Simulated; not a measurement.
# Ag: substituted relatives, part 3 of 3

What happens to the structure of Ag under Ag → Li; Ag → Na? Each swap replaces an element on all its sites; cell and atoms are relaxed again.

DFT PBE, scalar-relativistic, plane waves, PAW.

## (10) Second relaxation (Na)

input.yaml reads:

```yaml
crystal:
  lattice:
    - [3.7473273992, 0.0, 0.0]
    - [-1.8736636996, 3.245280724, 0.0]
    - [0.0, 0.0, 6.1081998058]
  atoms:
    - { symbol: Na, position: [0.3333333333, 0.6666666667, 0.25] }
    - { symbol: Na, position: [0.6666666667, 0.3333333333, 0.75] }
basis:
  ecutwfc: 420
kpoints:
  mp_grid: { grid: [15, 15, 8] }
hamiltonian:
  xc: pbe
scf:
  occupations: { method: gaussian, width: 0.1 }
output:
  forces: true
  stress: true
  eigenvalues: true
relax:
  adjacent_minimum: "off"
  f_tol: 0.01
  max_steps: 60
  cell: { stress_tol: 0.1 }
```

Started as:

```console
dft run input.yaml --threads 1 --pin off --max-ram 1331MiB --backend cpu --events-out ev --progress --plain --runs-dir out
```

Standard output, cut to the lines that bear on the results:

```text
Warning: RAYON_NUM_THREADS=1 ignored (pool sized by the plan → 1); use --threads N
[...]
Pseudopotentials: kind: paw
Pseudopotential: Na, paw, valence charge 9, recommended cutoff 420 eV (normal), Na.paw
Functional definition: PBE
[...]
Crystal: 2 atoms, lattice volume = 74.283 Å³
Basis set: ecut = 420 eV, 1449 PW (Γ), exchange–correlation on 54×54×90 points (8 copies of the dense FFT grid, shifted against one another)
[...]
--- Relaxed structure (1 steps of the walk, 1 accepted, 1 SCFs on fresh bases) ---
  F+E_penalty+E_count = -2972.83381405 eV   max|allowed force component| = 1.988e-19 eV/Å   (the final SCF, on the basis selected at the relaxed cell)
  cell:  # Å, volume = 74.2826 Å³
    - [3.7473273991973035, 0.0, 0.0]
    - [-1.8736636995986518, 3.245280724002335, 0.0]
    - [0.0, 0.0, 6.1081998058]
  atoms:
    - { symbol: Na, position: [0.3333333333333333, 0.6666666666666666, 0.24999999999999997] }
    - { symbol: Na, position: [0.6666666666666665, 0.3333333333333333, 0.75] }
```

Wall time 24 s (1 thread of Arm Neoverse N1, shared host); peak memory 0.47 GiB.

Step by step:

```csv
step,energy from step 1 (eV/cell),largest force component (eV/Å),pressure (GPa),volume (Å³)
1,0.0000,0.0000,-0.02,74.28
2,0.0000,0.0000,-0.02,74.28
```

Step 1 is the start. Step 2 repeats the geometry before it on a plane-wave basis chosen anew for that cell, so its energy need not be comparable with the rows above.

|  | before | after | change |
| --- | --- | --- | --- |
| a (Å) | 3.747 | 3.747 | 0.0 % |
| b (Å) | 3.747 | 3.747 | 0.0 % |
| c (Å) | 6.108 | 6.108 | 0.0 % |
| volume (Å³/atom) | 37.14 | 37.14 | 0.0 % |
| shortest distance (Å) | 3.743 | 3.743 | 0.0 % |
| space group (0.01 Å) | P6_3/mmc | P6_3/mmc | same |

Forces and stress were held to the start's 24 operations: a distortion of lower symmetry was not tested.

## (11) Comparison

```
   swap  formula  volume (Å³/atom)  a (Å)  b (Å)  c (Å)  gap (eV)     space group
   none       Ag             17.89  2.935  2.935  4.798     metal  P6_3/mmc (194)
Ag → Au       Au             18.01  2.918  2.918  4.884     metal  P6_3/mmc (194)
Ag → Pd       Pd             15.40  2.767  2.767  4.645     metal  P6_3/mmc (194)
Ag → Li       Li             20.21  3.048  3.048  5.025     metal  P6_3/mmc (194)
Ag → Na       Na             37.14  3.747  3.747  6.108     metal  P6_3/mmc (194)
```

Lengths are those of the computed cell. Rows of earlier swaps come from the sessions before.

## (12) Summary of results

What follows sums up all 3 parts.

| quantity | value |
| --- | --- |
| Ag → Li (Li) | 20.21 Å³/atom, gap none (metal) |
| Ag → Na (Na) | 37.14 Å³/atom, gap none (metal) |
| step 6, run with eigensolver.kind davidson (against step 5) | 0.0 meV/atom |

Per atom and against the relaxed parent, Na is the largest of the new crystals (+107.6 %) and Pd the smallest (-13.9 %). All of them are metals at this level.
